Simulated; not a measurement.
# InSe: properties at the relaxed cell

This session takes InSe and sets out to compute bands, density of states and charges and repeat the electronic structure at other levels of theory.

Method: DFT PBE+D3(BJ), scalar-relativistic, plane waves, PAW.

## (1) The starting structure

Symmetry: C2/m, No. 12, monoclinic system. The conventional cell has a = 11.893 Å, b = 4.139 Å, c = 4.497 Å, α = 90.00°, β = 110.79°, γ = 90.00°. Around In (site symmetry m) lie 3 Se at 2.69 to 2.72 Å and 1 In at 2.81 Å. Around Se (site symmetry m) lie 3 In at 2.69 to 2.72 Å.

As a file:

```cif
data_structure
_symmetry_space_group_name_H-M 'P 1'
_symmetry_Int_Tables_number 1
_cell_length_a 6.2964
_cell_length_b 6.2964
_cell_length_c 4.4966
_cell_angle_alpha 109.582
_cell_angle_beta 109.582
_cell_angle_gamma 38.373
_cell_volume 103.46
loop_
_atom_site_label
_atom_site_type_symbol
_atom_site_fract_x
_atom_site_fract_y
_atom_site_fract_z
_atom_site_occupancy
In1 In 0.88486 0.88486 0.01934 1
In2 In 0.11514 0.11514 0.98066 1
Se1 Se 0.65294 0.65294 0.63354 1
Se2 Se 0.34706 0.34706 0.36646 1
```

It is the result of an earlier relaxation at this level (volume 25.86 Å³/atom; gap on the mesh: 0.56 eV).

## (2) Electronic structure at the relaxed geometry

The input, input.yaml:

```yaml
crystal:
  lattice:
    - [5.9466148471, -2.0692639538, 0.0175615608]
    - [5.9466148471, 2.0692639538, 0.0175615608]
    - [-1.6081140243, 0.0, 4.1991654087]
  atoms:
    - { symbol: In, position: [0.8848552884, 0.8848552884, 0.0193391515] }
    - { symbol: In, position: [0.1151447116, 0.1151447116, 0.9806608485] }
    - { symbol: Se, position: [0.652940587, 0.652940587, 0.6335435797] }
    - { symbol: Se, position: [0.347059413, 0.347059413, 0.3664564203] }
basis:
  ecutwfc: 420
kpoints:
  mp_grid: { grid: [10, 10, 8] }
  band_path:
    path:
      - [[0.0, 0.0, 0.0], [-0.28463256, 0.28463256, 0.0]]
      - [[-0.71536744, -0.28463256, 0.0], [-0.5, -0.5, 0.0], [0.0, 0.0, 0.0], [-0.5, -0.5, 0.5], [-0.7478746, -0.2521254, 0.5]]
      - [[-0.2521254, 0.2521254, 0.5], [0.0, 0.0, 0.5], [0.0, 0.0, 0.0]]
      - [[-0.5, 0.0, 0.5], [0.0, 0.0, 0.0], [-0.5, 0.0, 0.0]]
    npoints: 14
hamiltonian:
  xc: pbe
  dispersion: d3bj
scf:
  occupations: { method: gaussian, width: 0.02 }
  n_extra_bands: 10
output:
  forces: true
  stress: true
  eigenvalues: true
  populations: true
  dos: { projected: true, de: 0.02, nscf_kmesh: { grid: [15, 15, 12] } }
  bader: true
  write_density: true
  write_potential: true
  elf: true
  volumetric_format: npy
```

Launch:

```sh
dft run input.yaml --threads 1 --pin off --max-ram 2560MiB --backend cpu --events-out ev --progress --plain --runs-dir out
```

What it wrote:

```text
Warning: RAYON_NUM_THREADS=1 ignored (pool sized by the plan → 1); use --threads N
scf.n_extra_bands = 10 over 29 filled bands (N_el = 58.0): the run solves 39 bands
Engine: dft, x86_64-unknown-linux-gnu
Pseudopotentials: kind: paw
Pseudopotential: In, paw, valence charge 13, recommended cutoff 420 eV (normal), In.paw
Pseudopotential: Se, paw, valence charge 16, recommended cutoff 420 eV (normal), Se.paw
Functional definition: PBE
  parameter kappa = 0.804
  parameter beta = 0.06672455060314922
  exchange = pbe_x(kappa = kappa, mu = beta*pi^2/3)
  correlation = pbe_c(beta = beta)
Crystal: 4 atoms, lattice volume = 103.459 Å³
Basis set: ecut = 420 eV, 2029 PW (Γ), exchange–correlation on 90×90×64 points (8 copies of the dense FFT grid, shifted against one another)
Bands: 39, of which v1, the nominal top of the filled ones, is band 29 counted from 1 (28 counted from 0)
Symmetry: 4 space group operations
Space group: C2/m (ITA 12), of the structure as read, at distance tolerance 4.7e-5 Å
k-points: 227 of 800
Non-local potential: In, projectors of the file, l = 0: 2, l = 1: 2, l = 2: 2, l = 3: 2
Non-local potential: Se, projectors of the file, l = 0: 2, l = 1: 2, l = 2: 3, l = 3: 1
PAW form: soft (Blöchl's): semilocal exchange-correlation on the pseudo side does not see the compensation charge
PAW one-centre angular grid: In, 590 points (default); XC on 64 Gauss nodes
PAW one-centre angular grid: Se, 590 points (default); XC on 64 Gauss nodes
Initial density: superposition of atomic densities (neutral atoms: chi_scale 0, normalization atom), corrected by the library's trained network
Initial wavefunctions: pseudopotential atomic-orbital guess
Functional: x = pbe(κ = 0.804, μ = 0.2195149727645171), c = pbe(β = 0.06672455060314922)
SCF iter   1: F=—  HF=-22137.091464 eV  |F-HF|=—  |Δ(HF+E_count)|=         —  Δρ=1.36e-3  dr2=2.88e-3  ethr=1.77e-3  ⟨swp⟩=6.6  Hψ=37168  notcnv=0  defer=103
preconditioner: auto → Resta (q_TF=auto, 2.477 Å⁻¹)  ε∞=3.1  [insulator: Δε(μ)=0.563 eV  Ē_g=15.699 eV  σ=0.020 eV  W_gap=1.00  n_scr=32 (ndim 8)  ℏωp=22.5 eV  f_vac=0.010  D(μ)=0.00/eV (n_scr^D=0)  ε∞_Penn≈3.1]
SCF iter   2: F=—  HF=-22137.088888 eV  |F-HF|=—  |Δ(HF+E_count)|=   2.58e-3  Δρ=7.45e-4  dr2=4.01e-4  ethr=4.97e-6  ⟨swp⟩=2.0  Hψ=16515  notcnv=0  defer=742
SCF iter   3: F=—  HF=-22137.089015 eV  |F-HF|=—  |Δ(HF+E_count)|=   1.27e-4  Δρ=3.43e-4  dr2=9.02e-5  ethr=6.91e-7  ⟨swp⟩=2.6  Hψ=13890  notcnv=0  defer=742
SCF iter   4: F=—  HF=-22137.089114 eV  |F-HF|=—  |Δ(HF+E_count)|=   9.87e-5  Δρ=8.37e-5  dr2=7.61e-6  ethr=1.55e-7  ⟨swp⟩=2.5  Hψ=14567  notcnv=0  defer=742
SCF iter   5: F=—  HF=-22137.089121 eV  |F-HF|=—  |Δ(HF+E_count)|=   6.93e-6  Δρ=3.25e-5  dr2=1.65e-6  ethr=1.31e-8  ⟨swp⟩=2.0  Hψ=14694  notcnv=0  defer=742
SCF iter   6: F=—  HF=-22137.089122 eV  |F-HF|=—  |Δ(HF+E_count)|=   8.75e-7  Δρ=8.99e-6  dr2=1.04e-7  ethr=2.84e-9  ⟨swp⟩=2.0  Hψ=14694  notcnv=0  defer=742
SCF iter   7: F=-22137.089122 eV  HF=-22137.089122 eV  |F-HF|=5.77e-9  |Δ(HF+E_count)|=   8.09e-8  Δρ=2.82e-6  dr2=1.00e-8  ethr=1.72e-10  ⟨swp⟩=13.2  Hψ=59304  notcnv=0
SCF 1 converged in 7 iterations: F = -22137.089122 eV  dr2 = 1.00e-8
NSCF: frozen V_eff on 130 k-points
NSCF: frozen V_eff on 728 k-points
SCF converged after 7 iterations
Free energy (F): -22137.089122 eV
Harris-Foulkes:  -22137.089122 eV  (|F-HF|=5.77e-9)
Internal energy: -22137.089122 eV  (E = F + TS)
E sigma→0 (E₀):  -22137.089122 eV
Fermi energy:    8.955971 eV
--- Per-component energies (eV) ---
  E_band       = -821.251275
  E_kinetic    = 722.480401
  E_local      = -7219.077735  (includes V_loc(G=0)·N_el)
  E_nonlocal   = -456.920659
  E_hartree    = 3347.852201
  E_xc         = -639.231721
  E_vxc        = -395.193461  (∫ρ·V_xc dr)
  E_paw        = -12132.151302  (= ΣΔE_a)
  E_vpaw       = -168.247446  (= ΣTr[D̂ρ^β])
  E_aug_tail   = -0.001131  (compensation charges beyond the density's cutoff)
  E_ewald      = -5758.662745
  E_disp       = -1.376432  (pairwise vdW)
  E_smearing   = -0.000000  (= −TS)
  E_closure    = 0.000000  (closes the sum)
  Σ components = -22137.089122   (vs F -22137.089122, Δ=0.00e0)
--- Forces (eV/Å), atoms counted from 1 ---
  atom   1  In     0.00012357     0.00000000     0.00300444
  atom   2  In    -0.00012357    -0.00000000    -0.00300444
  atom   3  Se     0.00017851     0.00000000     0.00142081
  atom   4  Se    -0.00017851    -0.00000000    -0.00142081
  max |Σ_I F_I| component: 2.17e-19 eV/Å
--- Stress (GPa, compression-positive) ---
       -0.021393      -0.000000      -0.003515
       -0.000000       0.000879       0.000000
       -0.003515       0.000000       0.006696
  P = ⅓ Tr σ = -0.0046 GPa (-0.046 kbar)
--- Band table (eV; the first three rows and the last of 227) ---
  k-point 0: bands = ["-38.5888", "-38.5879", "-38.5860", "-38.5856", "-38.5699", "-38.5698", "-38.5605", "-38.5602", "-38.5547", "-38.5547", "-6.0106", "-5.9362", "-5.7095", "-5.7008", "-5.6689", "-5.6649", "-5.6330", "-5.5504", "-5.5334", "-5.4097", "-4.8915", "-2.9610", "4.0243", "4.5079", "4.9646", "6.0333", "6.2550", "6.7882", "7.0733", "11.1002", "12.2104", "12.7379", "13.6537", "13.8257", "14.1633", "15.7117", "17.4841", "18.3796", "18.5484"]
  k-point 1: bands = ["-38.5888", "-38.5879", "-38.5860", "-38.5857", "-38.5699", "-38.5698", "-38.5605", "-38.5602", "-38.5547", "-38.5547", "-6.0099", "-5.9358", "-5.7110", "-5.6988", "-5.6686", "-5.6679", "-5.6328", "-5.5500", "-5.5320", "-5.4112", "-4.8121", "-3.0270", "3.7576", "4.2849", "4.8508", "6.3100", "6.4035", "7.1412", "7.2740", "10.9297", "11.5808", "12.9391", "13.2170", "13.7797", "14.9368", "15.7657", "16.8997", "17.9062", "18.1874"]
  k-point 2: bands = ["-38.5888", "-38.5879", "-38.5859", "-38.5857", "-38.5699", "-38.5698", "-38.5605", "-38.5602", "-38.5547", "-38.5546", "-6.0073", "-5.9357", "-5.7147", "-5.6940", "-5.6748", "-5.6661", "-5.6328", "-5.5493", "-5.5291", "-5.4140", "-4.5892", "-3.2175", "3.0808", "3.8914", "5.1489", "6.4689", "7.0696", "7.2879", "8.0119", "10.5033", "10.5801", "12.5208", "13.2492", "14.4313", "15.1060", "15.1944", "16.3142", "17.7635", "17.9478"]
  k-point 226: bands = ["-38.5890", "-38.5878", "-38.5862", "-38.5854", "-38.5700", "-38.5697", "-38.5604", "-38.5603", "-38.5547", "-38.5546", "-6.0256", "-5.7940", "-5.7865", "-5.7631", "-5.7045", "-5.6627", "-5.6283", "-5.5995", "-5.4612", "-5.3976", "-4.2495", "-3.4048", "2.2626", "3.2111", "6.0671", "7.0602", "7.0671", "7.3273", "8.3215", "10.6106", "11.6293", "11.6444", "12.3904", "13.4576", "14.3594", "15.7495", "16.7330", "17.4599", "18.4073"]
--- Löwdin populations: 4 sites ---
  site symbol       q [e]
     0     In     12.7438
     1     In     12.7438
     2     Se     16.2080
     3     Se     16.2080
  spilling = 0.001664 (of n_electrons = 58.000000)
--- Bader charges: 4 sites ---
  site symbol  charge [e]  shift [e]
     0     In      0.7648     0.0012
     1     In      0.7648     0.0012
     2     Se     -0.7648     0.0012
     3     Se     -0.7648     0.0012
  estimated error of the sums over rays = 3.8e-4 e
```

It took 2.6 min on 1 thread of Intel Xeon Platinum 8375C at 2.90GHz (Ice Lake), shared host; peak memory 1.7 GiB.

Per atom:

```csv
atom,Löwdin electrons,Bader charge (e),Bader volume (Å³)
In1,12.74,+0.76,22.4
In2,12.74,+0.76,22.4
Se3,16.21,-0.76,29.4
Se4,16.21,-0.76,29.4
```

From bands.tsv, the levels nearest the gap at the path's corners, in eV from the valence-band top:

| point | band 26 | band 27 | band 28 | band 29 | band 30 | band 31 | band 32 | band 33 |
| --- | --- | --- | --- | --- | --- | --- | --- | --- |
| Γ | -2.61 | -2.39 | -1.86 | -1.57 | 2.46 | 3.57 | 4.09 | 5.01 |
| C | -2.17 | -1.61 | -1.18 | -1.06 | 2.33 | 2.54 | 3.50 | 3.70 |
| C2 | -2.17 | -1.61 | -1.18 | -1.06 | 2.33 | 2.54 | 3.50 | 3.70 |
| Y2 | -2.54 | -1.23 | -0.96 | -0.48 | 0.87 | 2.54 | 2.88 | 4.66 |
| Γ | -2.61 | -2.39 | -1.86 | -1.57 | 2.46 | 3.57 | 4.09 | 5.01 |
| M2 | -1.58 | -1.58 | -1.32 | -0.32 | 1.97 | 2.99 | 3.00 | 3.75 |
| D | -3.72 | -2.63 | -2.58 | -1.17 | 0.76 | 3.46 | 4.01 | 5.56 |
| D2 | -3.72 | -2.63 | -2.58 | -1.17 | 0.76 | 3.46 | 4.01 | 5.56 |
| A | -1.84 | -1.77 | -1.25 | -0.21 | 0.87 | 2.44 | 3.32 | 3.36 |
| Γ | -2.61 | -2.39 | -1.86 | -1.57 | 2.46 | 3.57 | 4.09 | 5.01 |
| L2 | -3.44 | -2.76 | -2.49 | -1.99 | 1.88 | 3.17 | 4.33 | 4.39 |
| Γ | -2.61 | -2.39 | -1.86 | -1.57 | 2.46 | 3.57 | 4.09 | 5.01 |
| V2 | -2.02 | -1.59 | -1.53 | -0.97 | 1.63 | 2.45 | 3.19 | 3.43 |

Highest filled and lowest empty level along the path:

```
distance (1/Å)  highest filled (eV)  lowest empty (eV)
          0.00                -1.57               2.46
          0.25                -1.24               2.38
          0.49                -0.75               1.72
          0.74                -1.00               1.76
          0.91                -1.07               2.59
          1.10                -0.95               2.20
          1.28                -0.66               1.43
          1.47                -0.49               0.90
          1.64                -0.60               0.59
          1.80                -1.22               1.18
          1.96                -1.48               2.14
          2.14                -1.56               2.44
          2.35                -0.86               1.86
          2.57                 0.00               1.23
          2.79                -0.30               1.93
          3.00                -0.21               1.93
          3.22                -0.84               1.10
          3.44                -1.08               0.76
          3.60                -1.17               0.76
          3.81                -1.43               0.86
          4.03                -1.23               1.35
          4.25                -0.27               1.19
          4.47                -0.31               1.01
          4.68                -0.50               1.69
          4.90                -1.26               2.24
          5.11                -1.57               2.46
          5.33                -1.31               2.12
          5.62                -0.66               2.58
          5.92                -1.04               2.35
          6.20                -1.55               2.45
          6.43                -1.09               2.13
          6.66                -0.72               1.71
          6.89                -0.97               1.65
```

Counts of states by energy window (eV from the valence-band top), total and by projection:

```csv
from,to,total,In 5s,In 5p,Se 4p
-6,-5,1.69,0.72,0.20,0.68
-5,-4,1.47,0.39,0.21,0.77
-4,-3,1.88,0.13,0.50,1.20
-3,-2,2.81,0.13,0.61,2.00
-2,-1,3.65,0.16,0.65,2.75
-1,0,1.48,0.11,0.27,1.06
0,1,0.09,0.04,0.01,0.03
1,2,1.55,0.63,0.28,0.52
2,3,1.59,0.31,0.71,0.37
3,4,2.78,0.17,1.65,0.56
4,5,2.11,0.17,1.23,0.38
5,6,2.71,0.13,1.56,0.46
```

A further 45 or so states lie below the table's range.

The maps below are laid out on this run's own conventional cell (a, b, c = 11.893, 4.139, 4.497 Å).

Density in a lattice plane of the grid's cell (edges 11.89 and 4.50 Å, at 0.000 of the third edge), which holds In and Se.

Ten even steps from '0' (0.02 e/Å³) to '9' (32.30 e/Å³):
```
001100000000000000000000
000000000000000020000000
000000000000000590000000
000000000100000100000000
000000009500000000000000
000000002000000000000000
000000000000000000000110
002310000000000000001320
```
Columns run along the first of these edges and rows up along the second, over one cell in 24 and 8 even steps from the bottom left corner. Atoms in the plane (fractional): In at (0.88, 0.02), In at (0.12, 0.98), Se at (0.65, 0.63), Se at (0.35, 0.37).

ELF in the same plane.

Ten even steps from '0' (0.00) to '9' (0.84):
```
530131000000014788722134
333210001441038868942234
111100059995059428831100
000000599896169899500000
100113882495059995000111
343224986883014410001233
543122788741000000013103
630012344200000244321003
```
Columns run along the first of these edges and rows up along the second, over one cell in 24 and 8 even steps from the bottom left corner. Atoms in the plane (fractional): In at (0.88, 0.02), In at (0.12, 0.98), Se at (0.65, 0.63), Se at (0.35, 0.37).

Both are smooth fields of the valence electrons: close to the nuclei they are not physical.

Maxima of ELF outside the ion cores: 0.86 beside Se, off the lines to its neighbours, 1.0 Å from Se; 0.80 on the Se–In line, 0.9 Å from Se; 0.58 between the atoms, 1.5 Å from In.

## (3) Changing settings: mp_grid.shift [0.5, 0.5, 0.5], scf.algorithm density_mixing, accuracy medium

The input, input.yaml:

```yaml
crystal:
  lattice:
    - [5.9466148471, -2.0692639538, 0.0175615608]
    - [5.9466148471, 2.0692639538, 0.0175615608]
    - [-1.6081140243, 0.0, 4.1991654087]
  atoms:
    - { symbol: In, position: [0.8848552884, 0.8848552884, 0.0193391515] }
    - { symbol: In, position: [0.1151447116, 0.1151447116, 0.9806608485] }
    - { symbol: Se, position: [0.652940587, 0.652940587, 0.6335435797] }
    - { symbol: Se, position: [0.347059413, 0.347059413, 0.3664564203] }
basis:
  ecutwfc: 420
kpoints:
  mp_grid: { grid: [10, 10, 8], shift: [0.5, 0.5, 0.5] }
hamiltonian:
  xc: pbe
  dispersion: d3bj
scf:
  occupations: { method: gaussian, width: 0.02 }
  algorithm: density_mixing
output:
  forces: true
  eigenvalues: true
  stress: true
accuracy: medium
```

Launch:

```sh
dft run input.yaml --threads 1 --pin off --max-ram 2560MiB --backend cpu --events-out ev --progress --plain --runs-dir out
```

What it wrote (excerpt; [...] marks lines left out):

```text
Warning: RAYON_NUM_THREADS=1 ignored (pool sized by the plan → 1); use --threads N
[...]
Pseudopotentials: kind: paw
Pseudopotential: In, paw, valence charge 13, recommended cutoff 420 eV (normal), In.paw
Pseudopotential: Se, paw, valence charge 16, recommended cutoff 420 eV (normal), Se.paw
Functional definition: PBE
[...]
Crystal: 4 atoms, lattice volume = 103.459 Å³
[...]
--- Forces (eV/Å), atoms counted from 1 ---
  atom   1  In     0.00004907     0.00000000     0.00312750
  atom   2  In    -0.00004907    -0.00000000    -0.00312750
  atom   3  Se    -0.00017410     0.00000000     0.00110446
  atom   4  Se     0.00017410    -0.00000000    -0.00110446
[...]
--- Stress (GPa, compression-positive) ---
       -0.022444      -0.000000      -0.003610
       -0.000000       0.002152       0.000000
       -0.003610       0.000000       0.004659
  P = ⅓ Tr σ = -0.0052 GPa (-0.052 kbar)
--- Band table (eV; the first three rows and the last of 220) ---
[...]
```

It took 34 s on 1 thread of Intel Xeon Platinum 8375C at 2.90GHz (Ice Lake), shared host; peak memory 0.85 GiB.

```csv
run,ending,energy change,pressure (GPa),gap (eV),force (eV/Å),cycles,time
step 2,converged,0,0.0,0.56,0.00,7,2.6 min
variant,converged,0.0 meV/atom,0.0,0.69,0.00,7,34 s
```

Changing the k-point mesh, solver and accuracy level moves the energy by 0.0 meV/atom, and the gap on the mesh goes from 0.56 to 0.69 eV. A gap read on a mesh depends on which points the mesh holds, and a coarse mesh shifts the density too.

(Continued in part 2 of 3.)
